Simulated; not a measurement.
**CaGdAlO4 (I4mm): the equilibrium volume**

At what volume is CaGdAlO4 (I4mm) free of pressure?

Computed with an electronic-structure code (DFT PBEsol, scalar-relativistic, plane waves, PAW, unless a step's input says otherwise).

1 further run of the same task is left out (it didn't finish). Runs told in other sessions of the task aren't counted.

## Step 1: The starting structure

Symmetry: I4mm, No. 107, tetragonal system. The conventional cell has a = 3.707 Å, b = 3.707 Å, c = 12.007 Å, α = 90.00°, β = 90.00°, γ = 90.00°. Al (site symmetry 4mm) is surrounded by 6 O at 1.86 to 2.07 Å. Ca (site symmetry 4mm) has 9 O at 2.28 to 2.64 Å in its first shell of neighbours. Around O (site symmetry 4mm) lie 1 Al at 2.07 Å and 1 Ca at 2.28 Å. O (site symmetry 4mm) has 1 Al at 1.96 Å and 1 Gd at 2.27 Å in its first shell of neighbours. O (site symmetry 2mm) is surrounded by 2 Al at 1.86 Å and 2 Gd at 2.49 Å and 2 Ca at 2.56 Å.

Structure file:

```cif
data_structure
_symmetry_space_group_name_H-M 'P 1'
_symmetry_Int_Tables_number 1
_cell_length_a 6.5508
_cell_length_b 6.5508
_cell_length_c 6.5508
_cell_angle_alpha 147.126
_cell_angle_beta 147.126
_cell_angle_gamma 47.178
_cell_volume 82.51
loop_
_atom_site_label
_atom_site_type_symbol
_atom_site_fract_x
_atom_site_fract_y
_atom_site_fract_z
_atom_site_occupancy
Al1 Al 0.00562 0.00562 0.00000 1
Ca1 Ca 0.64287 0.64287 0.00000 1
Gd1 Gd 0.35780 0.35780 0.00000 1
O1 O 0.83284 0.83284 0.00000 1
O2 O 0.16886 0.16886 0.00000 1
O3 O 0.49600 0.99600 0.50000 1
O4 O 0.99600 0.49600 0.50000 1
```

Starting moments: Gd 7.00 μB.

## Step 2: At the starting volume (PBEsol, 6×6×6 mesh)

input.yaml reads:

```yaml
crystal:
  lattice:
    - [-1.85363402, 1.85363402, 6.00336922]
    - [1.85363402, -1.85363402, 6.00336922]
    - [1.85363402, 1.85363402, -6.00336922]
  atoms:
    - { symbol: Al, position: [0.005618, 0.005618, 0.0] }
    - { symbol: Ca, position: [0.642871, 0.642871, 0.0] }
    - { symbol: Gd, position: [0.357805, 0.357805, 0.0], spin: 7.0 }
    - { symbol: O, position: [0.832842, 0.832842, 0.0] }
    - { symbol: O, position: [0.168855, 0.168855, 0.0] }
    - { symbol: O, position: [0.496004, 0.996004, 0.5] }
    - { symbol: O, position: [0.996004, 0.496004, 0.5] }
basis:
  ecutwfc: 420
kpoints:
  mp_grid: { grid: [6, 6, 6] }
hamiltonian:
  xc: pbesol
scf:
  occupations: { method: gaussian, width: 0.1 }
  lower_state_search: "off"
output:
  forces: true
  stress: true
  eigenvalues: true
  populations: true
  hubbard: { sites: [{ species: Gd, l: f }] }
magnetization:
  spin_polarized: true
```

The run is started by

```sh
$ dft run input.yaml --threads 8 --pin off --max-ram 14336MiB --backend cpu --events-out ev --progress --plain --runs-dir out
```

Standard output:

```text
Warning: RAYON_NUM_THREADS=8 ignored (pool sized by the plan → 8); use --threads N
basis.fft_grid_basis auto: the FFT boxes are laid along the combinations [[1, 0, 1], [0, 1, 1], [0, 0, 1]] of the cell's own vectors, 3.707, 3.707 and 6.551 Å long. The dense box has 25×25×45 points. Along the cell's own vectors, as sized, it would have 45×45×45, 3.24 times as many. Of the 8 symmetry operations that the crystal satisfies within crystal.symmetry.tolerance (time reversal apart; of a slab, those that keep its plane) the dense box along the cell's own vectors carries 8, and the one as laid loses 6 of those. basis.fft_grid_basis: typed keeps the cell's own vectors: state it where this run's energies or levels are differenced outside the engine with another run's, or held beside a run that keeps those vectors.
Gd: projections on atomic orbitals take those of the free atom [Kr 4d10] 4f7 5s2 5p6 5d1 6s2, of charge +0.00 (hamiltonian.pseudopotentials.projection_atoms); the dataset's partial waves leave at most 2.5e-4 of an orbital's norm unspanned inside its sphere
Engine: dft, x86_64-unknown-linux-gnu
Pseudopotentials: kind: paw
Pseudopotential: Al, paw, valence charge 3, recommended cutoff 420 eV (normal), Al.paw
Pseudopotential: Ca, paw, valence charge 10, recommended cutoff 420 eV (normal), Ca.paw
Pseudopotential: Gd, paw, valence charge 18, recommended cutoff 420 eV (normal), Gd.paw
Pseudopotential: O, paw, valence charge 6, recommended cutoff 420 eV (normal), O.paw
Functional definition: PBEsol
  exchange = pbesol_x
  correlation = pbesol_c
Crystal: 7 atoms, lattice volume = 82.509 Å³
Basis set: ecut = 420 eV, 1593 PW (Γ), FFT grids on a1+a3, a2+a3, a3, exchange–correlation on 50×50×90 points (8 copies of the dense FFT grid, shifted against one another)
Bands: 38, of which v1, the nominal top of the filled ones, is band 28 counted from 1 (27 counted from 0)
Symmetry: 8 space group operations
Space group: I4mm (ITA 107), of the structure as read, at distance tolerance 4.4e-5 Å
Magnetic group: BNS 107.227 (UNI 887), of the structure as read, at distance tolerance 4.4e-5 Å
k-points: 30 of 216 (time reversal used)
Non-local potential: Al, projectors of the file, l = 0: 2, l = 1: 2, l = 2: 1
Non-local potential: Ca, projectors of the file, l = 0: 3, l = 1: 2, l = 2: 2
Non-local potential: Gd, projectors of the file, l = 0: 3, l = 1: 2, l = 2: 2, l = 3: 3
Non-local potential: O, projectors of the file, l = 0: 2, l = 1: 2, l = 2: 1
PAW form: soft (Blöchl's): semilocal exchange-correlation on the pseudo side does not see the compensation charge
PAW frozen core: Al, regenerated for the run's functional, and the local potential with it (the file was generated under x = pbe(κ = 0.804, μ = 0.2195149727645171), c = pbe(β = 0.06672455060314922))
PAW frozen core: Ca, regenerated for the run's functional, and the local potential with it (the file was generated under x = pbe(κ = 0.804, μ = 0.2195149727645171), c = pbe(β = 0.06672455060314922))
PAW frozen core: Gd, regenerated for the run's functional, and the local potential with it (the file was generated under x = pbe(κ = 0.804, μ = 0.2195149727645171), c = pbe(β = 0.06672455060314922))
PAW frozen core: O, regenerated for the run's functional, and the local potential with it (the file was generated under x = pbe(κ = 0.804, μ = 0.2195149727645171), c = pbe(β = 0.06672455060314922))
PAW one-centre angular grid: Al, 110 points (default); XC on 64 Gauss nodes
PAW one-centre angular grid: Ca, 110 points (default); XC on 64 Gauss nodes
PAW one-centre angular grid: Gd, 590 points (default); XC on 64 Gauss nodes
PAW one-centre angular grid: O, 110 points (default); XC on 64 Gauss nodes
Initial density: superposition of atomic densities (chi_scale 0.1, normalization cell, long waves kept (reshape's long-wave potential 0.15 eV rms))
Starting moments: Σ|m| = 7 μB on 1 of 7 sites
Initial wavefunctions: pseudopotential atomic-orbital guess
Functional: x = pbesol(κ = 0.804, μ = 0.12345679012345678), c = pbesol(β = 0.046)
SCF iter   1: F=—  HF=-13809.201945 eV  |F-HF|=—  |Δ(HF+E_count)|=         —  Δρ=5.09e-1 (↑2.09e-1 ↓5.09e-1)  dr2=5.12e2  dr2_m=2.30e1  M=0.907 μB ∫|m|=0.915 μB  β_m=0.03  ethr=3.10e-3  ⟨swp⟩=8.6  Hψ=10929  notcnv=0
Mixer restart at iter 1: flushing history
preconditioner: auto → Kerker (q_TF=auto, 2.550 Å⁻¹)  [metal: Δε(μ)=0.004 eV  Ē_g=12.791 eV  σ=0.100 eV  W_gap=0.02  n_scr=24 (ndim 8)  ℏωp=29.2 eV  f_vac=0.000  D(μ)=5.78/eV (n_scr^D=62)]
spin=Collinear: Kerker preconditioning applied to the charge; magnetization (m = ρ↑ − ρ↓) channel mixes plain (no charge-response kernel on spin).
SCF iter   2: F=—  HF=-13800.735899 eV  |F-HF|=—  |Δ(HF+E_count)|=    8.47e0  Δρ=1.65e-1 (↑1.65e-1 ↓1.26e-1)  dr2=1.30e1  dr2_m=1.45e1  M=6.823 μB ∫|m|=6.823 μB  β_m=1.00  ethr=3.10e-3  ⟨swp⟩=2.9  Hψ=4709  notcnv=0  defer=226
preconditioner: auto → Resta (q_TF=auto, 2.550 Å⁻¹)  ε∞=6.3  [insulator: Δε(μ)=0.115 eV  Ē_g=12.645 eV  σ=0.100 eV  W_gap=0.52  n_scr=24 (ndim 8)  ℏωp=29.2 eV  f_vac=0.000  D(μ)=3.69/eV (n_scr^D=32)  ε∞_Penn≈6.3]
spin=Collinear: Resta preconditioning applied to the charge; magnetization (m = ρ↑ − ρ↓) channel mixes plain (no charge-response kernel on spin).
SCF iter   3: F=—  HF=-13800.123413 eV  |F-HF|=—  |Δ(HF+E_count)|=   6.12e-1  Δρ=1.71e-1 (↑7.88e-2 ↓1.71e-1)  dr2=6.92e1  dr2_m=1.88e0  M=5.264 μB ∫|m|=5.266 μB  β_m=0.08  ethr=3.10e-3  ⟨swp⟩=3.0  Hψ=5050  notcnv=0  defer=166
Mixer restart at iter 3: flushing history
SCF iter   4: F=—  HF=-13799.421598 eV  |F-HF|=—  |Δ(HF+E_count)|=   7.02e-1  Δρ=7.57e-2 (↑5.76e-2 ↓7.57e-2)  dr2=1.64e0  dr2_m=3.07e0  M=7.000 μB ∫|m|=7.015 μB  β_m=0.22  ethr=3.10e-3  ⟨swp⟩=3.3  Hψ=4496  notcnv=0  defer=167
Mixer restart at iter 4: flushing history
SCF iter   5: F=—  HF=-13799.262102 eV  |F-HF|=—  |Δ(HF+E_count)|=   1.59e-1  Δρ=6.14e-2 (↑4.64e-2 ↓6.14e-2)  dr2=1.45e0  dr2_m=1.94e0  M=7.000 μB ∫|m|=7.012 μB  β_m=0.36  ethr=2.97e-3  ⟨swp⟩=1.8  Hψ=2971  notcnv=0  defer=156
Mixer restart at iter 5: flushing history
SCF iter   6: F=—  HF=-13799.222870 eV  |F-HF|=—  |Δ(HF+E_count)|=   3.92e-2  Δρ=4.30e-2 (↑3.23e-2 ↓4.30e-2)  dr2=1.19e0  dr2_m=8.59e-1  M=7.000 μB ∫|m|=7.009 μB  β_m=0.61  ethr=2.63e-3  ⟨swp⟩=2.0  Hψ=2551  notcnv=0  defer=215
Mixer restart at iter 6: flushing history
SCF iter   7: F=—  HF=-13799.589090 eV  |F-HF|=—  |Δ(HF+E_count)|=   3.66e-1  Δρ=2.28e-2 (↑1.79e-2 ↓2.28e-2)  dr2=8.64e-1  dr2_m=1.57e-1  M=7.000 μB ∫|m|=7.005 μB  β_m=1.00  ethr=2.17e-3  ⟨swp⟩=2.0  Hψ=2664  notcnv=0  defer=220
SCF iter   8: F=—  HF=-13800.571010 eV  |F-HF|=—  |Δ(HF+E_count)|=   9.82e-1  Δρ=5.87e-3 (↑3.92e-3 ↓5.87e-3)  dr2=5.04e-2  dr2_m=3.84e-3  M=7.000 μB ∫|m|=7.012 μB  β_m=0.30  ethr=1.57e-3  ⟨swp⟩=3.4  Hψ=4419  notcnv=0  defer=236
Mixer restart at iter 8: flushing history
spin-set hold released at iteration 8 (site moments contracting): the magnetisation degrees of freedom join the quasi-Newton model from the next iteration; the mixer history was flushed
SCF iter   9: F=—  HF=-13801.410503 eV  |F-HF|=—  |Δ(HF+E_count)|=   8.39e-1  Δρ=4.07e-3 (↑3.01e-3 ↓4.07e-3)  dr2=2.92e-2  dr2_m=1.51e-3  M=7.000 μB ∫|m|=7.012 μB  β_m=0.65  ethr=9.16e-5  ⟨swp⟩=2.3  Hψ=4476  notcnv=0  defer=265
SCF iter  10: F=—  HF=-13802.225401 eV  |F-HF|=—  |Δ(HF+E_count)|=   8.15e-1  Δρ=2.02e-3 (↑2.02e-3 ↓1.11e-3)  dr2=6.63e-3  dr2_m=5.56e-4  M=7.000 μB ∫|m|=7.020 μB  β_m=0.64  ethr=5.30e-5  ⟨swp⟩=2.5  Hψ=4199  notcnv=0  defer=265
SCF iter  11: F=—  HF=-13802.223972 eV  |F-HF|=—  |Δ(HF+E_count)|=   1.43e-3  Δρ=7.15e-4 (↑6.16e-4 ↓7.15e-4)  dr2=9.11e-4  dr2_m=7.84e-5  M=7.000 μB ∫|m|=7.017 μB  β_m=0.62  ethr=1.21e-5  ⟨swp⟩=2.0  Hψ=3898  notcnv=0  defer=265
SCF iter  12: F=—  HF=-13802.223619 eV  |F-HF|=—  |Δ(HF+E_count)|=   3.54e-4  Δρ=3.02e-4 (↑3.02e-4 ↓2.86e-4)  dr2=2.43e-4  dr2_m=2.16e-5  M=7.000 μB ∫|m|=7.018 μB  β_m=0.73  ethr=1.66e-6  ⟨swp⟩=2.1  Hψ=3795  notcnv=0  defer=269
SCF iter  13: F=—  HF=-13802.223626 eV  |F-HF|=—  |Δ(HF+E_count)|=   7.52e-6  Δρ=2.08e-4 (↑2.08e-4 ↓1.76e-4)  dr2=8.71e-5  dr2_m=5.09e-6  M=7.000 μB ∫|m|=7.018 μB  β_m=0.71  ethr=4.41e-7  ⟨swp⟩=2.0  Hψ=3419  notcnv=0  defer=269
SCF iter  14: F=—  HF=-13802.223585 eV  |F-HF|=—  |Δ(HF+E_count)|=   4.09e-5  Δρ=5.15e-5 (↑4.28e-5 ↓5.15e-5)  dr2=8.14e-6  dr2_m=2.16e-7  M=7.000 μB ∫|m|=7.019 μB  β_m=0.85  ethr=1.58e-7  ⟨swp⟩=2.0  Hψ=3605  notcnv=0  defer=269
SCF iter  15: F=—  HF=-13802.223587 eV  |F-HF|=—  |Δ(HF+E_count)|=   1.23e-6  Δρ=1.03e-5 (↑1.00e-5 ↓1.03e-5)  dr2=4.09e-7  dr2_m=3.33e-9  M=7.000 μB ∫|m|=7.019 μB  β_m=0.93  ethr=1.48e-8  ⟨swp⟩=2.4  Hψ=3359  notcnv=0  defer=269
SCF iter  16: F=-13802.223587 eV  HF=-13802.223587 eV  |F-HF|=1.74e-8  |Δ(HF+E_count)|=   1.74e-7  Δρ=4.04e-6 (↑3.59e-6 ↓4.04e-6)  dr2=5.02e-8  dr2_m=3.47e-10  M=7.000 μB ∫|m|=7.019 μB  ethr=1.82e-10  ⟨swp⟩=12.4  Hψ=12342  notcnv=0
SCF 1 converged in 16 iterations: F = -13802.223587 eV  dr2 = 5.02e-8
SCF converged after 16 iterations
Magnetization: 7.0000 μB (31.0000 up, 24.0000 down)
Absolute magnetization: 7.0197 μB (∫|ρ↑−ρ↓|, with the PAW one-centre terms)
Spin contamination: 0.0076 ħ² per cell (⟨S²⟩ above its minimum at these occupations)
Per-site moments (μB) at R_I (Å): [(6.213581284535799e-7, 0.7661052133244298), (0.0003428328773330933, 0.9408844946264113), (6.787578796792274, 0.9358277066481748), (-0.0016498457499307423, 0.8557214492926443), (0.0047395556054250585, 0.8084768846262406), (0.001253686818401788, 0.7661052133244298), (0.001253686818402253, 0.7661052133244298)]
Free energy (F): -13802.223587 eV
Harris-Foulkes:  -13802.223587 eV  (|F-HF|=1.74e-8)
Internal energy: -13802.223587 eV  (E = F + TS)
E sigma→0 (E₀):  -13802.223587 eV
Fermi energy:    11.378824 eV
--- Per-component energies (eV) ---
  E_band       = -41.238024
  E_kinetic    = 1412.399523
  E_local      = -3738.061487  (includes V_loc(G=0)·N_el)
  E_nonlocal   = 558.467612
  E_hartree    = 1438.419208
  E_xc         = -704.015864
  E_vxc        = -833.537419  (∫ρ·V_xc dr)
  E_paw        = -8248.197938  (= ΣΔE_a)
  E_vpaw       = -317.355195  (= ΣTr[D̂ρ^β])
  E_aug_tail   = 0.009858  (compensation charges beyond the density's cutoff)
  E_ewald      = -4522.184755
  E_core_change = 0.940256  (= ΣΔE_core)
  E_smearing   = -0.000000  (= −TS)
  E_closure    = 0.000000  (closes the sum)
  Σ components = -13802.223587   (vs F -13802.223587, Δ=0.00e0)
--- Forces (eV/Å), atoms counted from 1 ---
  atom   1  Al    -0.00000000     0.00000000     0.00540381
  atom   2  Ca     0.00000000    -0.00000000     0.04255092
  atom   3  Gd    -0.00000000    -0.00000000     0.11717571
  atom   4  O      0.00000000    -0.00000000     0.01389754
  atom   5  O      0.00000000     0.00000000     0.04194742
  atom   6  O      0.00000000    -0.00000000    -0.11044635
  atom   7  O      0.00000000    -0.00000000    -0.11044635
  max |Σ_I F_I| component: 8.27e-5 eV/Å
--- Stress (GPa, compression-positive) ---
       -7.119013      -0.000000       0.000000
       -0.000000      -7.119013       0.000000
        0.000000      -0.000000      -7.830060
  P = ⅓ Tr σ = -7.3560 GPa (-73.560 kbar)
--- Band table (eV; the first three rows and the last of 60) ---
  k-point 0 ↑: bands = ["-32.8610", "-27.9704", "-10.8552", "-10.1968", "-10.1968", "-9.2717", "-9.0605", "-9.0605", "-7.8178", "-6.0961", "-5.7225", "-5.2033", "5.1005", "5.1005", "5.8112", "7.1456", "7.3252", "7.3252", "7.3470", "7.6242", "7.6242", "7.6526", "7.8418", "8.1213", "8.7569", "8.7569", "9.1033", "9.1033", "9.5975", "9.6707", "9.6707", "14.0700", "14.1205", "15.5054", "15.6545", "15.8884", "15.8884", "15.9449"]
  k-point 1 ↑: bands = ["-32.8525", "-27.9642", "-10.7636", "-10.3957", "-10.3102", "-9.3226", "-9.1311", "-9.1186", "-7.4138", "-6.2205", "-5.5743", "-5.2456", "4.4404", "5.8296", "5.8511", "7.2414", "7.2611", "7.3574", "7.4263", "7.6084", "7.6228", "7.7614", "7.8164", "7.8421", "8.0248", "8.5012", "8.7701", "8.8835", "9.1940", "9.5526", "9.6146", "14.4738", "14.9320", "15.9255", "16.2014", "16.7073", "16.8617", "16.8726"]
  k-point 2 ↑: bands = ["-32.8357", "-27.9521", "-10.6713", "-10.5310", "-10.4984", "-9.3357", "-9.2340", "-9.1665", "-6.8375", "-6.4384", "-5.5947", "-5.4664", "3.5099", "6.1467", "6.3025", "7.1104", "7.3749", "7.4037", "7.5213", "7.5910", "7.6262", "7.6326", "7.7186", "7.7202", "7.9269", "8.3120", "8.5488", "8.6216", "9.2856", "9.6154", "9.6537", "15.2170", "15.5749", "16.4218", "17.0511", "17.1707", "17.4780", "17.8431"]
  k-point 29 ↓: bands = ["-29.8378", "-27.9703", "-9.7314", "-9.0650", "-9.0650", "-9.0285", "-7.9984", "-7.9984", "-6.8356", "-6.0906", "-5.6474", "-5.4850", "5.2046", "5.2046", "6.2697", "7.9015", "7.9174", "8.3148", "8.3148", "8.6414", "9.0624", "9.0624", "9.4597", "9.4597", "12.6885", "12.8378", "12.8760", "12.9618", "12.9618", "13.0472", "13.0472", "13.8822", "15.2722", "15.6697", "16.6796", "16.7578", "17.0736", "17.6142"]
--- Löwdin populations: 7 sites ---
  site symbol       q [e]    m [muB]
     0     Al      1.9787     0.0013
     1     Ca      8.2162     0.0006
     2     Gd     17.0322     6.9716
     3      O      6.8025     0.0035
     4      O      6.8944     0.0114
     5      O      6.8126     0.0056
     6      O      6.8126     0.0056
  spilling = 0.008198 (of n_electrons = 55.000000)
--- Occupation matrices: 1 shell (Löwdin-built; ε = 2.00e-2, provisional) ---
  Gd2 f_4F: site group C4v (4mm)
  Gd2 f_4F up     Tr n = 6.9956  λ = 0.999 0.999 0.999 0.999 1.000 1.000 1.000  [7× z3 0.14 E(0.57)]
  Gd2 f_4F dn     Tr n = 0.1277  λ = 0.008 0.009 0.009 0.023 0.024 0.027 0.027  [7× z3 0.14 E(0.57)]
  Tr n, λ and their labels are of the run-group-symmetrised matrices; stabiliser: 8 of 16 elements of G0×{1,Θ} (closed), max defect 2.7e-15 at τ = 4.2e-3
```

Wall time 2.7 s (8 threads of Intel Xeon 6975P-C (Granite Rapids), shared host); peak memory 0.56 GiB.

Result: volume 11.787 Å³/atom, pressure -7.36 GPa, mesh gap 2.62 eV, spin moments in the atoms' spheres Gd 6.79 μB.

(Continued in part 2 of 2.)
